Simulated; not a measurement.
**RbH: biaxial against axial strain**

The task, for RbH: strain the cell in the xy plane and along z independently.

Program: an electronic-structure code. Level of theory: DFT r2SCAN, scalar-relativistic, plane waves, PAW. These are calculated values, not measurements.

## (1) Starting point

It takes space group Fm-3m (No. 225, cubic). The conventional cell has a = 6.037 Å, b = 6.037 Å, c = 6.037 Å, α = 90.00°, β = 90.00°, γ = 90.00°. Rb (site symmetry m-3m) has 6 H at 3.02 Å as nearest neighbours. H (site symmetry m-3m) has 6 Rb at 3.02 Å as nearest neighbours.

Structure file:

```cif
data_structure
_symmetry_space_group_name_H-M 'Fm-3m'
_symmetry_Int_Tables_number 225
_cell_length_a 6.0370
_cell_length_b 6.0370
_cell_length_c 6.0370
_cell_angle_alpha 90.000
_cell_angle_beta 90.000
_cell_angle_gamma 90.000
_cell_volume 220.02
loop_
_atom_site_label
_atom_site_type_symbol
_atom_site_symmetry_multiplicity
_atom_site_Wyckoff_symbol
_atom_site_fract_x
_atom_site_fract_y
_atom_site_fract_z
_atom_site_occupancy
Rb1 Rb 4 a 0.00000 0.00000 0.00000 1
H1 H 4 b 0.50000 0.00000 0.00000 1
```

No relaxation comes first: the listed cell is the starting point.

## (2) Zero of energy

Reference values: F = -3294.4555 eV; pressure -0.19 GPa; largest force 0.000 eV/Å; gap on the mesh 3.33 eV. It was computed beforehand with the settings of the runs below.

## (3) Setting up biaxial against axial strain

The cell is strained by p along both x and y and by q along z, with fractional coordinates fixed.

## (4) At p = -0.080, q = -0.080

Input file input.yaml:

```yaml
crystal:
  lattice:
    - [0.0, 2.77702, 2.77702]
    - [2.77702, 0.0, 2.77702]
    - [2.77702, 2.77702, 0.0]
  atoms:
    - { symbol: Rb, position: [0.0, 0.0, 0.0] }
    - { symbol: H, position: [0.5, 0.5, 0.5] }
basis:
  ecutwfc: 500
kpoints:
  mp_grid: { grid: [8, 8, 8] }
hamiltonian:
  xc: r2scan
scf:
  occupations: { method: gaussian, width: 0.05 }
output:
  forces: true
  stress: true
  eigenvalues: true
```

The log of the run:

```text
Warning: RAYON_NUM_THREADS=1 ignored (pool sized by the plan → 1); use --threads N
Engine: dft, aarch64-unknown-linux-gnu
Pseudopotentials: kind: paw
Pseudopotential: Rb, paw, valence charge 9, recommended cutoff 500 eV (meta_gga), Rb.paw
Pseudopotential: H, paw, valence charge 1, recommended cutoff 500 eV (meta_gga), H.paw
Functional definition: r2SCAN
  parameter k0 = 0.174
  parameter k1 = 0.065
  parameter a1 = 4.9479
  exchange = r2scan_x(k0 = k0, k1 = k1, a1 = a1)
  correlation = r2scan_c
Crystal: 2 atoms, lattice volume = 42.832 Å³
Basis set: ecut = 500 eV, 1067 PW (Γ), exchange–correlation on 120×120×120 points (64 copies of the dense FFT grid, shifted against one another)
Bands: 9, of which v1, the nominal top of the filled ones, is band 5 counted from 1 (4 counted from 0)
Symmetry: 48 space group operations
Space group: Fm-3m (ITA 225), of the structure as read, at distance tolerance 3.5e-5 Å
k-points: 29 of 512
Non-local potential: Rb, projectors of the file, l = 0: 3, l = 1: 2, l = 2: 2
Non-local potential: H, projectors of the file, l = 0: 2, l = 1: 1
PAW form: soft (Blöchl's): semilocal exchange-correlation on the pseudo side does not see the compensation charge
PAW frozen core: Rb, regenerated for the run's functional (the file was generated under x = pbe(κ = 0.804, μ = 0.2195149727645171), c = pbe(β = 0.06672455060314922))
PAW one-centre angular grid: Rb, 302 points (default); XC on 160 Gauss nodes
PAW one-centre angular grid: H, 302 points (default); XC on 160 Gauss nodes
Initial density: superposition of atomic densities (neutral atoms: chi_scale 0, normalization atom), corrected by the library's trained network
Initial wavefunctions: pseudopotential atomic-orbital guess
Functional: x = r2scan, c = r2scan; τ floored in thin density (d = 2e-4 eV/Å³)
SCF iter   1: F=—  HF=-3294.315546 eV  |F-HF|=—  |Δ(HF+E_count)|=         —  Δρ=3.82e-3  dr2=3.82e-3  dr2_τ=2.09e-3  ethr=1.77e-3  ⟨swp⟩=6.5  Hψ=2223  notcnv=0
preconditioner: auto → none  [insulator: Δε(μ)=3.147 eV  Ē_g=15.276 eV  σ=0.050 eV  W_gap=1.00  n_scr=8 (ndim 8)  ℏωp=16.0 eV  f_vac=0.011  D(μ)=0.00/eV (n_scr^D=0)  ε∞_Penn≈2.1]
SCF iter   2: F=—  HF=-3294.326745 eV  |F-HF|=—  |Δ(HF+E_count)|=   1.12e-2  Δρ=1.89e-3  dr2=5.44e-4  dr2_τ=8.52e-5  ethr=3.82e-5  ⟨swp⟩=2.1  Hψ=756  notcnv=0
SCF iter   3: F=—  HF=-3294.326971 eV  |F-HF|=—  |Δ(HF+E_count)|=   2.25e-4  Δρ=3.74e-4  dr2=1.55e-5  dr2_τ=4.83e-6  ethr=5.44e-6  ⟨swp⟩=2.0  Hψ=290  notcnv=0
SCF iter   4: F=—  HF=-3294.326984 eV  |F-HF|=—  |Δ(HF+E_count)|=   1.31e-5  Δρ=4.53e-5  dr2=3.11e-7  dr2_τ=7.70e-8  ethr=1.55e-7  ⟨swp⟩=3.0  Hψ=377  notcnv=0
iter 5 did not close the SCF: its close was put off for the readings that it lacked (scf_convergence_deferred on its scf_iter line)
SCF iter   5: F=-3294.326984 eV  HF=-3294.326984 eV  |F-HF|=6.05e-9  |Δ(HF+E_count)|=   3.29e-7  Δρ=5.35e-6  dr2=1.27e-8  dr2_τ=1.87e-9  ethr=3.11e-9  ⟨swp⟩=3.0  Hψ=378  notcnv=0
SCF iter   6: F=-3294.326984 eV  HF=-3294.326984 eV  |F-HF|=8.69e-10  |Δ(HF+E_count)|=   7.79e-9  Δρ=1.99e-6  dr2=1.66e-9  dr2_τ=4.24e-10  ethr=1.27e-10  ⟨swp⟩=3.1  Hψ=1088  notcnv=0
SCF 1 converged in 6 iterations: F = -3294.326984 eV  dr2 = 1.66e-9
SCF converged after 6 iterations
Free energy (F): -3294.326984 eV
Harris-Foulkes:  -3294.326984 eV  (|F-HF|=8.69e-10)
Internal energy: -3294.326984 eV  (E = F + TS)
E sigma→0 (E₀):  -3294.326984 eV
Fermi energy:    5.429074 eV
--- Per-component energies (eV) ---
  E_band       = -80.932471
  E_kinetic    = 208.545919
  E_local      = -518.284548  (includes V_loc(G=0)·N_el)
  E_nonlocal   = 173.898106
  E_hartree    = 124.633566
  E_xc         = -134.864963
  E_vxc        = -164.783933  (∫ρ·V_xc dr)
  E_paw        = -2635.316691  (= ΣΔE_a)
  E_vpaw       = -38.148943  (= ΣTr[D̂ρ^β])
  E_aug_tail   = -0.000426  (compensation charges beyond the density's cutoff)
  E_vtau       = 8.574593  (kinetic-family band-sum trace: ∫τ·v_τ [+ j·A + Jᵃ·Aᵃ] dr)
  E_ewald      = -512.791019
  E_core_change = -0.146927  (= ΣΔE_core)
  E_smearing   = -0.000000  (= −TS)
  E_closure    = -0.000000  (closes the sum)
  Σ components = -3294.326984   (vs F -3294.326984, Δ=0.00e0)
--- Forces (eV/Å), atoms counted from 1 ---
  atom   1  Rb    -0.00000000     0.00000000    -0.00000000
  atom   2  H      0.00000000    -0.00000000    -0.00000000
  max |Σ_I F_I| component: 1.50e-30 eV/Å
--- Stress (GPa, compression-positive) ---
        4.422278      -0.000000       0.000000
       -0.000000       4.422278       0.000000
       -0.000000       0.000000       4.422278
  P = ⅓ Tr σ = 4.4223 GPa (44.223 kbar)
--- Band table (eV; the first three rows and the last of 29) ---
  k-point 0: bands = ["-23.2523", "-6.3778", "-6.3778", "-6.3778", "1.4777", "11.3799", "11.3799", "11.3799", "12.3282"]
  k-point 1: bands = ["-23.2368", "-6.5483", "-6.3935", "-6.3935", "1.7905", "10.5801", "11.5123", "11.5123", "11.9989"]
  k-point 2: bands = ["-23.1990", "-6.9259", "-6.4310", "-6.4310", "2.5609", "8.9694", "11.3576", "11.3576", "12.0676"]
  k-point 28: bands = ["-23.1105", "-6.9709", "-6.9709", "-6.7541", "3.0186", "9.4148", "9.4148", "11.1047", "15.7572"]
```

Wall time 2 s (1 thread of an Arm CPU, shared host); peak memory 0.37 GiB.

## (5) p = -0.080, q = 0.000

input.yaml, as its differences from that of step 4:

```diff
@@ -2,4 +2,4 @@
   lattice:
-    - [0.0, 2.77702, 2.77702]
-    - [2.77702, 0.0, 2.77702]
+    - [0.0, 2.77702, 3.0185]
+    - [2.77702, 0.0, 3.0185]
     - [2.77702, 2.77702, 0.0]
```

The log of the run:

```text
[... 34 lines left out ...]
SCF 1 converged in 6 iterations: F = -3294.378104 eV  dr2 = 1.08e-9
SCF converged after 6 iterations
Free energy (F): -3294.378104 eV
Harris-Foulkes:  -3294.378104 eV  (|F-HF|=2.04e-9)
Internal energy: -3294.378104 eV  (E = F + TS)
E sigma→0 (E₀):  -3294.378104 eV
Fermi energy:    4.747175 eV
--- Per-component energies (eV) ---
  E_band       = -87.530663
  E_kinetic    = 207.753438
  E_local      = -539.971683  (includes V_loc(G=0)·N_el)
  E_nonlocal   = 173.773090
  E_hartree    = 132.379070
  E_xc         = -134.510798
  E_vxc        = -164.345516  (∫ρ·V_xc dr)
  E_paw        = -2635.286285  (= ΣΔE_a)
  E_vpaw       = -38.118090  (= ΣTr[D̂ρ^β])
  E_aug_tail   = -0.000421  (compensation charges beyond the density's cutoff)
  E_vtau       = 8.620391  (kinetic-family band-sum trace: ∫τ·v_τ [+ j·A + Jᵃ·Aᵃ] dr)
  E_ewald      = -498.367589
  E_core_change = -0.146927  (= ΣΔE_core)
  E_smearing   = -0.000000  (= −TS)
  E_closure    = 0.000000  (closes the sum)
  Σ components = -3294.378104   (vs F -3294.378104, Δ=0.00e0)
--- Forces (eV/Å), atoms counted from 1 ---
  atom   1  Rb    -0.00000000     0.00000000     0.00000000
  atom   2  H      0.00000000     0.00000000    -0.00000000
  max |Σ_I F_I| component: 6.90e-31 eV/Å
--- Stress (GPa, compression-positive) ---
        3.770036       0.000000       0.000000
        0.000000       3.770036       0.000000
        0.000000       0.000000       0.510994
  P = ⅓ Tr σ = 2.6837 GPa (26.837 kbar)
--- Band table (eV; the first three rows and the last of 59) ---
  k-point 0: bands = ["-23.9131", "-7.1903", "-7.0952", "-7.0952", "0.9554", "10.3657", "10.6343", "10.8378", "10.8378"]
  k-point 1: bands = ["-23.9018", "-7.2710", "-7.1669", "-7.1019", "1.2345", "9.7415", "10.4478", "10.8185", "10.9878"]
  k-point 2: bands = ["-23.8742", "-7.5582", "-7.2245", "-7.1178", "1.9360", "8.1986", "10.2734", "10.9777", "11.0263"]
  k-point 58: bands = ["-23.8288", "-7.8501", "-7.2906", "-7.2906", "1.9649", "8.1109", "8.9495", "13.9640", "13.9640"]
```

It took 3.7 s on 1 thread of an Arm CPU, shared host; peak memory 0.4 GiB.

## (6) Point p = -0.080, q = 0.080

input.yaml, as its differences from that of step 5:

```diff
@@ -2,4 +2,4 @@
   lattice:
-    - [0.0, 2.77702, 3.0185]
-    - [2.77702, 0.0, 3.0185]
+    - [0.0, 2.77702, 3.25998]
+    - [2.77702, 0.0, 3.25998]
     - [2.77702, 2.77702, 0.0]
```

The log of the run:

```text
[... 34 lines left out ...]
SCF 1 converged in 6 iterations: F = -3294.368286 eV  dr2 = 3.16e-10
SCF converged after 6 iterations
Free energy (F): -3294.368286 eV
Harris-Foulkes:  -3294.368286 eV  (|F-HF|=7.20e-10)
Internal energy: -3294.368286 eV  (E = F + TS)
E sigma→0 (E₀):  -3294.368286 eV
Fermi energy:    4.199841 eV
--- Per-component energies (eV) ---
  E_band       = -93.075290
  E_kinetic    = 207.277074
  E_local      = -561.412161  (includes V_loc(G=0)·N_el)
  E_nonlocal   = 173.705596
  E_hartree    = 140.427115
  E_xc         = -134.269677
  E_vxc        = -164.067672  (∫ρ·V_xc dr)
  E_paw        = -2635.269336  (= ΣΔE_a)
  E_vpaw       = -38.100793  (= ΣTr[D̂ρ^β])
  E_aug_tail   = -0.000404  (compensation charges beyond the density's cutoff)
  E_vtau       = 8.668810  (kinetic-family band-sum trace: ∫τ·v_τ [+ j·A + Jᵃ·Aᵃ] dr)
  E_ewald      = -484.679566
  E_core_change = -0.146927  (= ΣΔE_core)
  E_smearing   = -0.000000  (= −TS)
  E_closure    = 0.000000  (closes the sum)
  Σ components = -3294.368286   (vs F -3294.368286, Δ=0.00e0)
--- Forces (eV/Å), atoms counted from 1 ---
  atom   1  Rb    -0.00000000     0.00000000     0.00000000
  atom   2  H      0.00000000     0.00000000     0.00000000
  max |Σ_I F_I| component: 6.90e-31 eV/Å
--- Stress (GPa, compression-positive) ---
        3.212250       0.000000       0.000000
        0.000000       3.212250       0.000000
        0.000000      -0.000000      -1.097133
  P = ⅓ Tr σ = 1.7758 GPa (17.758 kbar)
--- Band table (eV; the first three rows and the last of 59) ---
  k-point 0: bands = ["-24.4759", "-7.8757", "-7.6897", "-7.6897", "0.5365", "8.9964", "9.5509", "10.4302", "10.4302"]
  k-point 1: bands = ["-24.4671", "-7.9142", "-7.7801", "-7.6908", "0.7933", "8.6622", "9.5033", "10.0867", "10.5840"]
  k-point 2: bands = ["-24.4459", "-8.1025", "-7.8863", "-7.6933", "1.4474", "7.4716", "9.4052", "10.0973", "10.6636"]
  k-point 58: bands = ["-24.4263", "-8.3717", "-7.8083", "-7.8083", "1.4946", "7.6150", "7.8269", "13.3985", "13.3985"]
```

Run time: 4.4 s. Hardware: 1 thread of an Arm CPU, shared host; peak memory 0.43 GiB.

## (7) At p = 0.000, q = -0.080

input.yaml, as its differences from that of step 6:

```diff
@@ -2,5 +2,5 @@
   lattice:
-    - [0.0, 2.77702, 3.25998]
-    - [2.77702, 0.0, 3.25998]
-    - [2.77702, 2.77702, 0.0]
+    - [0.0, 3.0185, 2.77702]
+    - [3.0185, 0.0, 2.77702]
+    - [3.0185, 3.0185, 0.0]
   atoms:
```

The log of the run:

```text
[... 34 lines left out ...]
SCF 1 converged in 6 iterations: F = -3294.421647 eV  dr2 = 2.45e-10
SCF converged after 6 iterations
Free energy (F): -3294.421647 eV
Harris-Foulkes:  -3294.421647 eV  (|F-HF|=4.87e-10)
Internal energy: -3294.421647 eV  (E = F + TS)
E sigma→0 (E₀):  -3294.421647 eV
Fermi energy:    4.114113 eV
--- Per-component energies (eV) ---
  E_band       = -93.804929
  E_kinetic    = 206.944380
  E_local      = -560.332704  (includes V_loc(G=0)·N_el)
  E_nonlocal   = 173.635041
  E_hartree    = 139.633302
  E_xc         = -134.152077
  E_vxc        = -163.899185  (∫ρ·V_xc dr)
  E_paw        = -2635.253415  (= ΣΔE_a)
  E_vpaw       = -38.084062  (= ΣTr[D̂ρ^β])
  E_aug_tail   = -0.000398  (compensation charges beyond the density's cutoff)
  E_vtau       = 8.665278  (kinetic-family band-sum trace: ∫τ·v_τ [+ j·A + Jᵃ·Aᵃ] dr)
  E_ewald      = -484.748848
  E_core_change = -0.146927  (= ΣΔE_core)
  E_smearing   = -0.000000  (= −TS)
  E_closure    = -0.000000  (closes the sum)
  Σ components = -3294.421647   (vs F -3294.421647, Δ=0.00e0)
--- Forces (eV/Å), atoms counted from 1 ---
  atom   1  Rb     0.00000000     0.00000000    -0.00000000
  atom   2  H      0.00000000    -0.00000000    -0.00000000
  max |Σ_I F_I| component: 2.13e-30 eV/Å
--- Stress (GPa, compression-positive) ---
        0.172017      -0.000000       0.000000
       -0.000000       0.172017       0.000000
        0.000000       0.000000       3.111657
  P = ⅓ Tr σ = 1.1519 GPa (11.519 kbar)
--- Band table (eV; the first three rows and the last of 59) ---
  k-point 0: bands = ["-24.5518", "-7.8593", "-7.8593", "-7.7866", "0.4895", "9.7838", "9.8537", "9.8537", "10.2601"]
  k-point 1: bands = ["-24.5438", "-7.9424", "-7.8740", "-7.8116", "0.7367", "8.9969", "9.8406", "9.9102", "10.2958"]
  k-point 2: bands = ["-24.5244", "-8.1688", "-7.9093", "-7.8318", "1.3682", "7.5137", "9.6022", "10.0214", "10.3618"]
  k-point 58: bands = ["-24.4689", "-8.3138", "-8.1084", "-8.1084", "1.5809", "7.1235", "9.1744", "12.0036", "12.0036"]
```

Run time: 4.3 s. Hardware: 1 thread of an Arm CPU, shared host; peak memory 0.41 GiB.

## (8) p = 0.000, q = 0.080

input.yaml, as its differences from that of step 7:

```diff
@@ -2,4 +2,4 @@
   lattice:
-    - [0.0, 3.0185, 2.77702]
-    - [3.0185, 0.0, 2.77702]
+    - [0.0, 3.0185, 3.25998]
+    - [3.0185, 0.0, 3.25998]
     - [3.0185, 3.0185, 0.0]
```

The log of the run:

```text
Warning: RAYON_NUM_THREADS=1 ignored (pool sized by the plan → 1); use --threads N
[... 10 set-up lines as earlier in the session ...]
Crystal: 2 atoms, lattice volume = 59.406 Å³
Basis set: ecut = 500 eV, 1499 PW (Γ), exchange–correlation on 144×144×128 points (64 copies of the dense FFT grid, shifted against one another)
Bands: 9, of which v1, the nominal top of the filled ones, is band 5 counted from 1 (4 counted from 0)
Symmetry: 16 space group operations
Space group: I4/mmm (ITA 139), of the structure as read, at distance tolerance 3.9e-5 Å
k-points: 59 of 512
[... 9 set-up lines as earlier in the session ...]
SCF iter   1: F=—  HF=-3294.426721 eV  |F-HF|=—  |Δ(HF+E_count)|=         —  Δρ=3.18e-3  dr2=4.05e-3  dr2_τ=9.67e-4  ethr=1.77e-3  ⟨swp⟩=7.6  Hψ=4557  notcnv=0
preconditioner: auto → none  [insulator: Δε(μ)=3.379 eV  Ē_g=14.680 eV  σ=0.050 eV  W_gap=1.00  n_scr=10 (ndim 8)  ℏωp=13.6 eV  f_vac=0.035  D(μ)=0.00/eV (n_scr^D=0)  ε∞_Penn≈1.9]
SCF iter   2: F=—  HF=-3294.428738 eV  |F-HF|=—  |Δ(HF+E_count)|=   2.02e-3  Δρ=1.59e-3  dr2=5.34e-4  dr2_τ=9.16e-5  ethr=4.05e-5  ⟨swp⟩=2.2  Hψ=1493  notcnv=0
SCF iter   3: F=—  HF=-3294.429046 eV  |F-HF|=—  |Δ(HF+E_count)|=   3.09e-4  Δρ=4.23e-4  dr2=2.87e-5  dr2_τ=5.15e-6  ethr=5.34e-6  ⟨swp⟩=2.5  Hψ=620  notcnv=0
SCF iter   4: F=—  HF=-3294.429072 eV  |F-HF|=—  |Δ(HF+E_count)|=   2.62e-5  Δρ=3.43e-5  dr2=4.54e-7  dr2_τ=1.07e-7  ethr=2.87e-7  ⟨swp⟩=2.6  Hψ=789  notcnv=0
iter 5 did not close the SCF: its close was put off for the readings that it lacked (scf_convergence_deferred on its scf_iter line)
SCF iter   5: F=-3294.429072 eV  HF=-3294.429072 eV  |F-HF|=2.23e-8  |Δ(HF+E_count)|=   1.02e-7  Δρ=4.93e-6  dr2=1.03e-8  dr2_τ=2.33e-9  ethr=4.54e-9  ⟨swp⟩=3.0  Hψ=826  notcnv=0
SCF iter   6: F=-3294.429072 eV  HF=-3294.429072 eV  |F-HF|=4.89e-10  |Δ(HF+E_count)|=   2.49e-8  Δρ=1.34e-6  dr2=3.51e-10  dr2_τ=2.58e-10  ethr=1.03e-10  ⟨swp⟩=3.2  Hψ=2194  notcnv=0
SCF 1 converged in 6 iterations: F = -3294.429072 eV  dr2 = 3.51e-10
SCF converged after 6 iterations
Free energy (F): -3294.429072 eV
Harris-Foulkes:  -3294.429072 eV  (|F-HF|=4.89e-10)
Internal energy: -3294.429072 eV  (E = F + TS)
E sigma→0 (E₀):  -3294.429072 eV
Fermi energy:    3.055877 eV
--- Per-component energies (eV) ---
  E_band       = -104.819840
  E_kinetic    = 205.617838
  E_local      = -598.644673  (includes V_loc(G=0)·N_el)
  E_nonlocal   = 173.399152
  E_hartree    = 153.614627
  E_xc         = -133.538663
  E_vxc        = -163.152493  (∫ρ·V_xc dr)
  E_paw        = -2635.197757  (= ΣΔE_a)
  E_vpaw       = -38.025340  (= ΣTr[D̂ρ^β])
  E_aug_tail   = -0.000378  (compensation charges beyond the density's cutoff)
  E_vtau       = 8.756640  (kinetic-family band-sum trace: ∫τ·v_τ [+ j·A + Jᵃ·Aᵃ] dr)
  E_ewald      = -459.532292
  E_core_change = -0.146927  (= ΣΔE_core)
  E_smearing   = -0.000000  (= −TS)
  E_closure    = 0.000000  (closes the sum)
  Σ components = -3294.429072   (vs F -3294.429072, Δ=0.00e0)
--- Forces (eV/Å), atoms counted from 1 ---
  atom   1  Rb    -0.00000000     0.00000000     0.00000000
  atom   2  H      0.00000000    -0.00000000    -0.00000000
  max |Σ_I F_I| component: 6.90e-31 eV/Å
--- Stress (GPa, compression-positive) ---
       -0.475139       0.000000       0.000000
        0.000000      -0.475139       0.000000
        0.000000       0.000000      -1.511011
  P = ⅓ Tr σ = -0.8204 GPa (-8.204 kbar)
--- Band table (eV; the first three rows and the last of 59) ---
  k-point 0: bands = ["-25.6988", "-9.1177", "-9.0467", "-9.0467", "-0.2517", "8.0440", "8.5345", "8.8926", "8.8926"]
  k-point 1: bands = ["-25.6948", "-9.1480", "-9.0859", "-9.0503", "-0.0549", "7.5623", "8.4167", "8.7569", "9.0049"]
  k-point 2: bands = ["-25.6850", "-9.2715", "-9.1246", "-9.0588", "0.4591", "6.3037", "8.3920", "8.6548", "8.9682"]
  k-point 58: bands = ["-25.6689", "-9.4351", "-9.1440", "-9.1440", "0.7575", "6.4743", "6.6102", "10.9395", "10.9395"]
```

Run time: 5.7 s. Hardware: 1 thread of an Arm CPU, shared host; peak memory 0.49 GiB.

## (9) At p = 0.080, q = -0.080

input.yaml, as its differences from that of step 8:

```diff
@@ -2,5 +2,5 @@
   lattice:
-    - [0.0, 3.0185, 3.25998]
-    - [3.0185, 0.0, 3.25998]
-    - [3.0185, 3.0185, 0.0]
+    - [0.0, 3.25998, 2.77702]
+    - [3.25998, 0.0, 2.77702]
+    - [3.25998, 3.25998, 0.0]
   atoms:
```

The log of the run:

```text
Warning: RAYON_NUM_THREADS=1 ignored (pool sized by the plan → 1); use --threads N
[... 10 set-up lines as earlier in the session ...]
Crystal: 2 atoms, lattice volume = 59.025 Å³
Basis set: ecut = 500 eV, 1479 PW (Γ), exchange–correlation on 128×128×144 points (64 copies of the dense FFT grid, shifted against one another)
Bands: 9, of which v1, the nominal top of the filled ones, is band 5 counted from 1 (4 counted from 0)
[... 2 set-up lines as earlier in the session ...]
k-points: 59 of 512
[... 9 set-up lines as earlier in the session ...]
SCF iter   1: F=—  HF=-3294.378030 eV  |F-HF|=—  |Δ(HF+E_count)|=         —  Δρ=3.13e-3  dr2=3.99e-3  dr2_τ=1.11e-3  ethr=1.77e-3  ⟨swp⟩=7.3  Hψ=4522  notcnv=0
preconditioner: auto → none  [insulator: Δε(μ)=3.320 eV  Ē_g=14.658 eV  σ=0.050 eV  W_gap=1.00  n_scr=12 (ndim 8)  ℏωp=13.7 eV  f_vac=0.038  D(μ)=0.00/eV (n_scr^D=0)  ε∞_Penn≈1.9]
SCF iter   2: F=—  HF=-3294.380211 eV  |F-HF|=—  |Δ(HF+E_count)|=   2.18e-3  Δρ=1.60e-3  dr2=5.21e-4  dr2_τ=9.26e-5  ethr=3.99e-5  ⟨swp⟩=2.2  Hψ=1519  notcnv=0
SCF iter   3: F=—  HF=-3294.380499 eV  |F-HF|=—  |Δ(HF+E_count)|=   2.87e-4  Δρ=4.21e-4  dr2=2.90e-5  dr2_τ=5.81e-6  ethr=5.21e-6  ⟨swp⟩=2.0  Hψ=594  notcnv=0
SCF iter   4: F=—  HF=-3294.380523 eV  |F-HF|=—  |Δ(HF+E_count)|=   2.48e-5  Δρ=3.98e-5  dr2=4.94e-7  dr2_τ=8.07e-8  ethr=2.90e-7  ⟨swp⟩=2.6  Hψ=795  notcnv=0
iter 5 did not close the SCF: its close was put off for the readings that it lacked (scf_convergence_deferred on its scf_iter line)
SCF iter   5: F=-3294.380524 eV  HF=-3294.380524 eV  |F-HF|=1.79e-8  |Δ(HF+E_count)|=   1.67e-7  Δρ=4.75e-6  dr2=8.80e-9  dr2_τ=2.48e-9  ethr=4.94e-9  ⟨swp⟩=3.0  Hψ=826  notcnv=0
SCF iter   6: F=-3294.380524 eV  HF=-3294.380524 eV  |F-HF|=4.78e-10  |Δ(HF+E_count)|=   1.98e-8  Δρ=1.56e-6  dr2=4.50e-10  dr2_τ=3.40e-10  ethr=8.80e-11  ⟨swp⟩=3.1  Hψ=2100  notcnv=0
SCF 1 converged in 6 iterations: F = -3294.380524 eV  dr2 = 4.50e-10
SCF converged after 6 iterations
Free energy (F): -3294.380524 eV
Harris-Foulkes:  -3294.380524 eV  (|F-HF|=4.78e-10)
Internal energy: -3294.380524 eV  (E = F + TS)
E sigma→0 (E₀):  -3294.380524 eV
Fermi energy:    3.137360 eV
--- Per-component energies (eV) ---
  E_band       = -104.082422
  E_kinetic    = 205.957309
  E_local      = -599.206402  (includes V_loc(G=0)·N_el)
  E_nonlocal   = 173.477559
  E_hartree    = 154.148277
  E_xc         = -133.657755
  E_vxc        = -163.325366  (∫ρ·V_xc dr)
  E_paw        = -2635.215120  (= ΣΔE_a)
  E_vpaw       = -38.043985  (= ΣTr[D̂ρ^β])
  E_aug_tail   = -0.000382  (compensation charges beyond the density's cutoff)
  E_vtau       = 8.762139  (kinetic-family band-sum trace: ∫τ·v_τ [+ j·A + Jᵃ·Aᵃ] dr)
  E_ewald      = -459.737082
  E_core_change = -0.146927  (= ΣΔE_core)
  E_smearing   = -0.000000  (= −TS)
  E_closure    = 0.000000  (closes the sum)
  Σ components = -3294.380524   (vs F -3294.380524, Δ=0.00e0)
--- Forces (eV/Å), atoms counted from 1 ---
  atom   1  Rb    -0.00000000    -0.00000000     0.00000000
  atom   2  H      0.00000000     0.00000000     0.00000000
  max |Σ_I F_I| component: 7.40e-31 eV/Å
--- Stress (GPa, compression-positive) ---
       -1.431395       0.000000       0.000000
        0.000000      -1.431395       0.000000
        0.000000       0.000000       2.015586
  P = ⅓ Tr σ = -0.2824 GPa (-2.824 kbar)
--- Band table (eV; the first three rows and the last of 59) ---
  k-point 0: bands = ["-25.6161", "-9.0304", "-9.0304", "-8.9062", "-0.2175", "7.7144", "8.7035", "8.7035", "9.3618"]
  k-point 1: bands = ["-25.6119", "-9.0718", "-9.0425", "-8.9301", "-0.0119", "7.3705", "8.4744", "8.6755", "9.3013"]
  k-point 2: bands = ["-25.6015", "-9.1993", "-9.0715", "-8.9540", "0.5252", "6.2853", "8.2481", "8.5295", "9.4256"]
  k-point 58: bands = ["-25.5682", "-9.2282", "-9.2193", "-9.2193", "0.8866", "6.0875", "8.0984", "9.9113", "9.9113"]
```

Wall time 5.3 s (1 thread of an Arm CPU, shared host); peak memory 0.46 GiB.

(Continued in part 2 of 2.)
